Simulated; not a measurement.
# 64-atom supercell of zincblende ZnSe

What do PBEsol, HSE06 and r²SCAN give for the perfect crystal in this cell, and at what cost?

Program: an electronic-structure code, PAW, plane waves. These are calculated values, not measurements.

**Measured values to compare with.**

“Alloy Disordering Effects on the Thermal Conductivity and Energy Gap Temperature Dependence of Cd1−xZnxSe Ternary Crystals Grown by the Bridgman Method”, 2023, pmc:10253836 reports, for a bulk crystal of Zn32Se32 at 300 K: band gap 2.695 ± 0.003 eV (an exciton energy, a little under the gap).

The runs below are set against these values where they give the same quantity.

### Step 1. The starting cell

64 atoms (32 Zn, 32 Se); a = 11.267 Å, b = 11.267 Å, c = 11.267 Å, α = 90.00°, β = 90.00°, γ = 90.00°.

Plan of the steps: (2) PBEsol cell relaxation at the single k point (½, ½, ½), on 1 × NVIDIA GB300 Max-Q with 8 threads of Arm Neoverse-V2; (3) HSE06 single point at the Γ point alone, on 1 × NVIDIA GB300 Max-Q with 8 threads of Arm Neoverse-V2; (4) r²SCAN single point at the Γ point alone, on 1 × NVIDIA GB300 Max-Q with 8 threads of Arm Neoverse-V2.

### Step 2. Relaxing cell and atoms with PBEsol

Contents of in.yaml:

```yaml
crystal:
  lattice:
    - [11.266746, 0.000000, 0.000000]
    - [0.000000, 11.266746, 0.000000]
    - [0.000000, 0.000000, 11.266746]
  atoms:
    - { symbol: Zn, position: [0.000000, 0.000000, 0.000000] }
    - { symbol: Zn, position: [0.000000, 0.000000, 0.500000] }
    - { symbol: Zn, position: [0.000000, 0.500000, 0.000000] }
    - { symbol: Zn, position: [0.000000, 0.500000, 0.500000] }
    - { symbol: Zn, position: [0.500000, 0.000000, 0.000000] }
    - { symbol: Zn, position: [0.500000, 0.000000, 0.500000] }
    - { symbol: Zn, position: [0.500000, 0.500000, 0.000000] }
    - { symbol: Zn, position: [0.500000, 0.500000, 0.500000] }
    - { symbol: Zn, position: [0.250000, 0.250000, 0.000000] }
    - { symbol: Zn, position: [0.250000, 0.250000, 0.500000] }
    - { symbol: Zn, position: [0.250000, 0.750000, 0.000000] }
    - { symbol: Zn, position: [0.250000, 0.750000, 0.500000] }
    - { symbol: Zn, position: [0.750000, 0.250000, 0.000000] }
    - { symbol: Zn, position: [0.750000, 0.250000, 0.500000] }
    - { symbol: Zn, position: [0.750000, 0.750000, 0.000000] }
    - { symbol: Zn, position: [0.750000, 0.750000, 0.500000] }
    - { symbol: Zn, position: [0.250000, 0.000000, 0.250000] }
    - { symbol: Zn, position: [0.250000, 0.000000, 0.750000] }
    - { symbol: Zn, position: [0.250000, 0.500000, 0.250000] }
    - { symbol: Zn, position: [0.250000, 0.500000, 0.750000] }
    - { symbol: Zn, position: [0.750000, 0.000000, 0.250000] }
    - { symbol: Zn, position: [0.750000, 0.000000, 0.750000] }
    - { symbol: Zn, position: [0.750000, 0.500000, 0.250000] }
    - { symbol: Zn, position: [0.750000, 0.500000, 0.750000] }
    - { symbol: Zn, position: [0.000000, 0.250000, 0.250000] }
    - { symbol: Zn, position: [0.000000, 0.250000, 0.750000] }
    - { symbol: Zn, position: [0.000000, 0.750000, 0.250000] }
    - { symbol: Zn, position: [0.000000, 0.750000, 0.750000] }
    - { symbol: Zn, position: [0.500000, 0.250000, 0.250000] }
    - { symbol: Zn, position: [0.500000, 0.250000, 0.750000] }
    - { symbol: Zn, position: [0.500000, 0.750000, 0.250000] }
    - { symbol: Zn, position: [0.500000, 0.750000, 0.750000] }
    - { symbol: Se, position: [0.125000, 0.125000, 0.125000] }
    - { symbol: Se, position: [0.125000, 0.125000, 0.625000] }
    - { symbol: Se, position: [0.125000, 0.625000, 0.125000] }
    - { symbol: Se, position: [0.125000, 0.625000, 0.625000] }
    - { symbol: Se, position: [0.625000, 0.125000, 0.125000] }
    - { symbol: Se, position: [0.625000, 0.125000, 0.625000] }
    - { symbol: Se, position: [0.625000, 0.625000, 0.125000] }
    - { symbol: Se, position: [0.625000, 0.625000, 0.625000] }
    - { symbol: Se, position: [0.375000, 0.375000, 0.125000] }
    - { symbol: Se, position: [0.375000, 0.375000, 0.625000] }
    - { symbol: Se, position: [0.375000, 0.875000, 0.125000] }
    - { symbol: Se, position: [0.375000, 0.875000, 0.625000] }
    - { symbol: Se, position: [0.875000, 0.375000, 0.125000] }
    - { symbol: Se, position: [0.875000, 0.375000, 0.625000] }
    - { symbol: Se, position: [0.875000, 0.875000, 0.125000] }
    - { symbol: Se, position: [0.875000, 0.875000, 0.625000] }
    - { symbol: Se, position: [0.375000, 0.125000, 0.375000] }
    - { symbol: Se, position: [0.375000, 0.125000, 0.875000] }
    - { symbol: Se, position: [0.375000, 0.625000, 0.375000] }
    - { symbol: Se, position: [0.375000, 0.625000, 0.875000] }
    - { symbol: Se, position: [0.875000, 0.125000, 0.375000] }
    - { symbol: Se, position: [0.875000, 0.125000, 0.875000] }
    - { symbol: Se, position: [0.875000, 0.625000, 0.375000] }
    - { symbol: Se, position: [0.875000, 0.625000, 0.875000] }
    - { symbol: Se, position: [0.125000, 0.375000, 0.375000] }
    - { symbol: Se, position: [0.125000, 0.375000, 0.875000] }
    - { symbol: Se, position: [0.125000, 0.875000, 0.375000] }
    - { symbol: Se, position: [0.125000, 0.875000, 0.875000] }
    - { symbol: Se, position: [0.625000, 0.375000, 0.375000] }
    - { symbol: Se, position: [0.625000, 0.375000, 0.875000] }
    - { symbol: Se, position: [0.625000, 0.875000, 0.375000] }
    - { symbol: Se, position: [0.625000, 0.875000, 0.875000] }
kpoints:
  mp_grid: { grid: [1, 1, 1], shift: [0.5, 0.5, 0.5] }
hamiltonian:
  xc: pbesol
scf:
  occupations: { method: fermi_dirac, width: 0.01 }
relax:
  f_tol: 0.03
  max_steps: 80
  escape_saddle: false
  adjacent_minimum: "off"
  cell: { fix: [shape] }
output:
  forces: true
  eigenvalues: true
  populations: true
```

On the command line:

```sh
dft run in.yaml --threads 8 --pin off --max-ram 118750MiB --runs-dir r --events-out ev --progress --plain --backend cuda --devices 0,
```

Standard output:

```text
Pseudopotentials: kind: paw
Functional definition: PBEsol
  exchange = pbesol_x
  correlation = pbesol_c
Crystal: 64 atoms, lattice volume = 1430.196 Å³
Basis set: ecut = 420 eV, 28017 PW (Γ), exchange–correlation on 160×160×160 points (8 copies of the dense FFT grid, shifted against one another)
Bands: 538, of which v1, the nominal top of the filled ones, is band 448 counted from 1 (447 counted from 0)
Symmetry: 768 space group operations
Space group: F-43m (ITA 216), of the structure as read, at distance tolerance 1.1e-4 Å
k-points: 1
Non-local potential: Zn, projectors of the file, l = 0: 2, l = 1: 2, l = 2: 3, l = 3: 1
Non-local potential: Se, projectors of the file, l = 0: 2, l = 1: 2, l = 2: 3, l = 3: 1
PAW form: soft (Blöchl's): semilocal exchange-correlation on the pseudo side does not see the compensation charge
PAW frozen core: Zn, regenerated for the run's functional, and the local potential with it (the file was generated under x = pbe(κ = 0.804, μ = 0.2195149727645171), c = pbe(β = 0.06672455060314922))
PAW frozen core: Se, regenerated for the run's functional, and the local potential with it (the file was generated under x = pbe(κ = 0.804, μ = 0.2195149727645171), c = pbe(β = 0.06672455060314922))
PAW one-centre angular grid: Zn, 590 points (default); XC on 64 Gauss nodes
PAW one-centre angular grid: Se, 590 points (default); XC on 64 Gauss nodes
Initial density: superposition of atomic densities (neutral atoms: chi_scale 0, normalization atom), corrected by the library's trained network
Initial wavefunctions: pseudopotential atomic-orbital guess
Functional: x = pbesol(κ = 0.804, μ = 0.12345679012345678), c = pbesol(β = 0.046)
SCF iter   1: F=—  HF=-278604.490838 eV  |F-HF|=—  |Δ(HF+E_count)|=         —  Δρ=2.96e-3  dr2=8.99e-2  ethr=1.77e-3  ⟨swp⟩=6.0  Hψ=1955  notcnv=0  defer=21
preconditioner: auto → Resta (q_TF=auto, 2.524 Å⁻¹)  ε∞=5.6  [insulator: Δε(μ)=3.168 eV  Ē_g=10.994 eV  σ=0.010 eV  W_gap=1.00  n_scr=388 (ndim 8)  ℏωp=23.6 eV  f_vac=0.114  D(μ)=0.00/eV (n_scr^D=0)  ε∞_Penn≈5.6]
SCF iter   2: F=—  HF=-278604.455715 eV  |F-HF|=—  |Δ(HF+E_count)|=   3.51e-2  Δρ=8.02e-4  dr2=1.37e-2  ethr=1.00e-5  ⟨swp⟩=2.0  Hψ=883  notcnv=0  defer=82
SCF iter   3: F=—  HF=-278604.452988 eV  |F-HF|=—  |Δ(HF+E_count)|=   2.73e-3  Δρ=6.89e-4  dr2=6.32e-3  ethr=1.53e-6  ⟨swp⟩=2.0  Hψ=744  notcnv=0  defer=82
SCF iter   4: F=—  HF=-278604.453191 eV  |F-HF|=—  |Δ(HF+E_count)|=   2.03e-4  Δρ=2.06e-4  dr2=8.06e-4  ethr=7.06e-7  ⟨swp⟩=2.0  Hψ=696  notcnv=0  defer=82
SCF iter   5: F=—  HF=-278604.451034 eV  |F-HF|=—  |Δ(HF+E_count)|=   2.16e-3  Δρ=8.79e-5  dr2=9.95e-5  ethr=9.00e-8  ⟨swp⟩=2.0  Hψ=744  notcnv=0  defer=82
SCF iter   6: F=—  HF=-278604.452027 eV  |F-HF|=—  |Δ(HF+E_count)|=   9.94e-4  Δρ=1.58e-5  dr2=2.72e-6  ethr=1.11e-8  ⟨swp⟩=2.0  Hψ=744  notcnv=0  defer=82
SCF iter   7: F=—  HF=-278604.452033 eV  |F-HF|=—  |Δ(HF+E_count)|=   5.16e-6  Δρ=3.82e-6  dr2=2.30e-7  ethr=3.04e-10  ⟨swp⟩=2.0  Hψ=904  notcnv=0  defer=82
SCF iter   8: F=-278604.452033 eV  HF=-278604.452033 eV  |F-HF|=2.21e-9  |Δ(HF+E_count)|=   3.17e-7  Δρ=9.56e-7  dr2=1.47e-8  ethr=1.12e-11  ⟨swp⟩=11.0  Hψ=2473  notcnv=0
SCF 1 converged in 8 iterations: F = -278604.452033 eV  dr2 = 1.47e-8
relax step   1: F+E_penalty+E_count = -278604.45203285 eV  Δ(F+E_penalty+E_count) = +0.000e0 eV  max|allowed force component| = 1.685e-24 eV/Å  Δτ_max = 0.0000 Å  P = +0.408 GPa  Ω = 1430.196 Å³  fix = [alpha, beta, gamma, b/a, c/a]  (8 SCF iters, dr2 threshold 1.00e-7 eV, accepted)
[... 1 line left out ...]
relax step   2: F+E_penalty+E_count = -278604.46065176 eV  Δ(F+E_penalty+E_count) = -8.619e-3 eV  max|allowed force component| = 1.699e-24 eV/Å  Δτ_max = 0.0000 Å  P = +0.066 GPa  Ω = 1437.699 Å³  energy of the carried Pulay correction = -2.457e-3 eV  fix = [alpha, beta, gamma, b/a, c/a]  (5 SCF iters, dr2 threshold 4.16e-7 eV, accepted)
[... 3 lines left out ...]
[... 54 lines left out ...]
  atom  31  Zn    -0.00000000     0.00000000     0.00000000
  atom  32  Zn    -0.00000000     0.00000000     0.00000000
  atom  33  Se     0.00000000     0.00000000     0.00000000
  atom  34  Se     0.00000000     0.00000000     0.00000000
  atom  35  Se    -0.00000000    -0.00000000     0.00000000
  atom  36  Se     0.00000000     0.00000000     0.00000000
  atom  37  Se     0.00000000     0.00000000     0.00000000
  atom  38  Se    -0.00000000     0.00000000     0.00000000
  atom  39  Se    -0.00000000    -0.00000000     0.00000000
  atom  40  Se    -0.00000000    -0.00000000     0.00000000
  atom  41  Se    -0.00000000     0.00000000     0.00000000
  atom  42  Se     0.00000000     0.00000000     0.00000000
  atom  43  Se    -0.00000000     0.00000000     0.00000000
  atom  44  Se    -0.00000000     0.00000000     0.00000000
  atom  45  Se    -0.00000000     0.00000000     0.00000000
  atom  46  Se     0.00000000     0.00000000     0.00000000
  atom  47  Se    -0.00000000     0.00000000     0.00000000
  atom  48  Se     0.00000000     0.00000000     0.00000000
  atom  49  Se     0.00000000     0.00000000     0.00000000
  atom  50  Se    -0.00000000     0.00000000     0.00000000
  atom  51  Se     0.00000000     0.00000000     0.00000000
  atom  52  Se    -0.00000000    -0.00000000     0.00000000
  atom  53  Se     0.00000000     0.00000000     0.00000000
  atom  54  Se     0.00000000     0.00000000     0.00000000
  atom  55  Se     0.00000000     0.00000000     0.00000000
  atom  56  Se    -0.00000000     0.00000000     0.00000000
  atom  57  Se    -0.00000000     0.00000000     0.00000000
  atom  58  Se     0.00000000     0.00000000     0.00000000
  atom  59  Se     0.00000000     0.00000000     0.00000000
  atom  60  Se     0.00000000     0.00000000     0.00000000
  atom  61  Se     0.00000000    -0.00000000     0.00000000
  atom  62  Se    -0.00000000     0.00000000     0.00000000
  atom  63  Se     0.00000000     0.00000000     0.00000000
  atom  64  Se     0.00000000     0.00000000     0.00000000
  max |Σ_I F_I| component: 1.06e-24 eV/Å
--- Stress (GPa, compression-positive) ---
       -0.000090       0.000000       0.000000
        0.000000      -0.000090      -0.000000
        0.000000      -0.000000      -0.000090
  P = ⅓ Tr σ = -0.0001 GPa (-0.001 kbar)
--- Band table (eV) ---
[... 1 line left out ...]
--- Relaxed structure (3 steps of the walk, 3 accepted, 1 SCFs on fresh bases) ---
  F+E_penalty+E_count = -278604.46523466 eV   max|allowed force component| = 8.014e-26 eV/Å   (the final SCF, on the basis selected at the relaxed cell)
  cell:  # Å, volume = 1439.1633 Å³
    - [11.29024472561044, 3.5967712227141834e-99, -3.605557788435378e-99]
    - [3.5967712227141834e-99, 11.29024472561044, 1.9187212813687246e-98]
    - [-3.605557788435378e-99, 1.9187212813687246e-98, 11.29024472561044]
  atoms:
    - { symbol: Zn, position: [-3.219196819399474e-36, -5.696585128333986e-37, -9.30303384036136e-37] }
    - { symbol: Zn, position: [-3.397258742543299e-36, -3.5472488682481417e-38, 0.5000000000000001] }
[... 62 atoms left out; the next input holds them all, rounded ...]
--- Löwdin populations: 64 sites ---
  site symbol       q [e]
     0     Zn     10.7598
     1     Zn     10.7598
     2     Zn     10.7598
     3     Zn     10.7598
     4     Zn     10.7598
     5     Zn     10.7598
     6     Zn     10.7598
     7     Zn     10.7598
     8     Zn     10.7598
     9     Zn     10.7598
    10     Zn     10.7598
    11     Zn     10.7598
    12     Zn     10.7598
    13     Zn     10.7598
    14     Zn     10.7598
    15     Zn     10.7598
    16     Zn     10.7598
    17     Zn     10.7598
    18     Zn     10.7598
    19     Zn     10.7598
    20     Zn     10.7598
    21     Zn     10.7598
    22     Zn     10.7598
    23     Zn     10.7598
    24     Zn     10.7598
    25     Zn     10.7598
    26     Zn     10.7598
    27     Zn     10.7598
    28     Zn     10.7598
    29     Zn     10.7598
    30     Zn     10.7598
    31     Zn     10.7598
    32     Se     17.0425
    33     Se     17.0425
    34     Se     17.0425
    35     Se     17.0425
    36     Se     17.0425
    37     Se     17.0425
    38     Se     17.0425
    39     Se     17.0425
    40     Se     17.0425
    41     Se     17.0425
    42     Se     17.0425
    43     Se     17.0425
    44     Se     17.0425
    45     Se     17.0425
    46     Se     17.0425
    47     Se     17.0425
    48     Se     17.0425
    49     Se     17.0425
    50     Se     17.0425
    51     Se     17.0425
    52     Se     17.0425
    53     Se     17.0425
    54     Se     17.0425
    55     Se     17.0425
    56     Se     17.0425
    57     Se     17.0425
    58     Se     17.0425
    59     Se     17.0425
    60     Se     17.0425
    61     Se     17.0425
    62     Se     17.0425
    63     Se     17.0425
  spilling = 0.007061 (of n_electrons = 896.000000)
```

Wall time 9.5 s (1 × NVIDIA GB300 Max-Q with 8 threads of Arm Neoverse-V2, shared host); peak host memory 2.2 GiB.

Recorded steps of the relaxation (solves on a freshly chosen basis count as rows, and their energies jump a little):

| accepted step | energy change (eV) | largest force component (eV/Å) | SCF cycles | pressure (GPa) |
| --- | --- | --- | --- | --- |
| 1 | 0.000 | 0.000 | 8 | 0.41 |
| 2 | -0.009 | 0.000 | 5 | 0.07 |
| 3 | -0.008 | 0.000 | 5 | 0.00 |
| 4 | -0.013 | 0.000 | 8 | 0.00 |

|  | before | after | change |
| --- | --- | --- | --- |
| a (Å) | 11.267 | 11.290 | +0.21 % |
| b (Å) | 11.267 | 11.290 | +0.21 % |
| c (Å) | 11.267 | 11.290 | +0.21 % |
| volume (Å³/atom) | 22.347 | 22.487 | +0.63 % |

Bonds in the relaxed cell, counted within a distance cut:

| pair | count | mean (Å) | spread (Å) | least | most |
| --- | --- | --- | --- | --- | --- |
| Se–Zn | 128 | 2.444 | 0.000 | 2.444 | 2.444 |

Top filled level 6.348 eV, lowest empty level 9.512 eV: 3.16 eV apart at the single k point (½, ½, ½).

### Step 3. HSE06 on the final geometry

Changes to in.yaml since step 2:

```diff
@@ -2,5 +2,5 @@
   lattice:
-    - [11.266746, 0.000000, 0.000000]
-    - [0.000000, 11.266746, 0.000000]
-    - [0.000000, 0.000000, 11.266746]
+    - [11.290245, 0.000000, 0.000000]
+    - [0.000000, 11.290245, 0.000000]
+    - [0.000000, 0.000000, 11.290245]
   atoms:
@@ -71,13 +71,7 @@
 kpoints:
-  mp_grid: { grid: [1, 1, 1], shift: [0.5, 0.5, 0.5] }
+  mp_grid: { grid: [1, 1, 1] }
 hamiltonian:
-  xc: pbesol
+  xc: hse06
 scf:
   occupations: { method: fermi_dirac, width: 0.01 }
-relax:
-  f_tol: 0.03
-  max_steps: 80
-  escape_saddle: false
-  adjacent_minimum: "off"
-  cell: { fix: [shape] }
 output:
@@ -86 +80,2 @@
   populations: true
+  eigenstates: { kpoints: [[0, 0, 0]], e_range: [-6.0, 6.0], localisation: true }
```

On the command line:

```sh
dft run in.yaml --threads 8 --pin off --max-ram 118750MiB --runs-dir r --events-out ev --progress --plain --backend cuda --devices 0,
```

Only the run's report was kept, not its log:

| item | value |
| --- | --- |
| plane waves | 28113 |
| k points | 1 |
| bands | 538 |
| electrons | 896 |
| SCF iterations | 16 |
| outer exchange loops | 2 |
| free energy (eV) | -281315.6634 |
| E at zero smearing (eV) | -281315.6634 |
| Fermi energy (eV) | 7.562 |
| largest force (eV/Å) | 0.000 on atom 1 |

It took 70 s on 1 × NVIDIA GB300 Max-Q with 8 threads of Arm Neoverse-V2, shared host; peak host memory 5.6 GiB.

Top filled level 6.309 eV, lowest empty level 8.804 eV: 2.49 eV apart at the Γ point alone.

The states next to the gap (eigenstates.tsv), from the top filled level:

| level (eV) | spin | filling | atoms sharing it | main element | its share | largest atom |
| --- | --- | --- | --- | --- | --- | --- |
| 0.00 | both | 2.00 | 47.3 | Se | 0.80 | – |
| 0.00 | both | 2.00 | 47.3 | Se | 0.80 | – |
| 0.00 | both | 2.00 | 47.3 | Se | 0.80 | – |
| 2.49 | both | 0.00 | 60.6 | Zn | 0.62 | – |

The forces are under 0.005 eV/Å at this level too; no stress was asked, so this says nothing of the cell.

### Step 4. r²SCAN single point

Changes to in.yaml since step 3:

```diff
@@ -73,3 +73,3 @@
 hamiltonian:
-  xc: hse06
+  xc: r2scan
 scf:
```

On the command line:

```sh
dft run in.yaml --threads 8 --pin off --max-ram 118750MiB --runs-dir r --events-out ev --progress --plain --backend cuda --devices 0,
```

The log of this run was not kept. Its report gave:

| item | value |
| --- | --- |
| plane waves | 36377 |
| k points | 1 |
| bands | 538 |
| electrons | 896 |
| SCF iterations | 9 |
| free energy (eV) | -281773.8603 |
| E at zero smearing (eV) | -281773.8603 |
| Fermi energy (eV) | 7.615 |
| largest force (eV/Å) | 0.000 on atom 1 |

Run time: 8.6 s. Hardware: 1 × NVIDIA GB300 Max-Q with 8 threads of Arm Neoverse-V2, shared host; peak host memory 4.2 GiB.

Top filled level 6.658 eV, lowest empty level 8.562 eV: 1.90 eV apart at the Γ point alone.

Frontier states and how far they spread:

| level (eV) | spin | filling | atoms sharing it | main element | its share | largest atom |
| --- | --- | --- | --- | --- | --- | --- |
| 0.00 | both | 2.00 | 49.0 | Se | 0.78 | – |
| 0.00 | both | 2.00 | 49.0 | Se | 0.78 | – |
| 0.00 | both | 2.00 | 49.0 | Se | 0.78 | – |
| 1.90 | both | 0.00 | 59.9 | Zn | 0.63 | – |

The forces are under 0.005 eV/Å at this level too; no stress was asked, so this says nothing of the cell.

### Step 5. Summary of results

| level | time | k points | top filled to lowest empty (eV) | energy (eV/atom) | pressure (GPa) |
| --- | --- | --- | --- | --- | --- |
| PBEsol, relaxation | 9.5 s (GPU) | (½, ½, ½) | 3.16 | -4353.1948 | 0.00 |
| HSE06 | 70 s (GPU) | Γ | 2.49 | -4395.5572 | - |
| r²SCAN | 8.6 s (GPU) | Γ | 1.90 | -4402.7166 | - |

| quantity | value |
| --- | --- |
| relaxation | 4 recorded steps, 0.01 eV gained |
| largest shift | 0.00 Å |
| relaxed cell | a = 11.290 Å, b = 11.290 Å, c = 11.290 Å, α = 90.00°, β = 90.00°, γ = 90.00° |

Relaxation gains 0.01 eV and leaves the fractional positions as they were, while the volume changes by +0.6 %. At the same k points, r²SCAN gives a spacing 0.59 eV smaller than the 2.49 eV of HSE06. The relaxation ran on other k points, so part of any difference from the later rows can come from the mesh. A measured gap of Zn32Se32 is 2.695 eV (an exciton energy, a little under the gap; 300 K; “Alloy Disordering Effects on the Thermal Conductivity and Energy Gap Temperature Dependence of Cd1−xZnxSe Ternary Crystals Grown by the Bridgman Method”, 2023, pmc:10253836); the HSE06 2.49 eV misses it by -7.5 %. Other levels miss it by -29 % (r²SCAN). The calculated gaps hold no lattice vibrations or excitons. The HSE06 single point took about 8.1 times as long as the r²SCAN one on the same kind of device. Spin–orbit coupling is left out, which matters for the band edges of the heavier elements here. With one k point the spacing samples only the states that fold onto it, so it can exceed the gap over the zone.
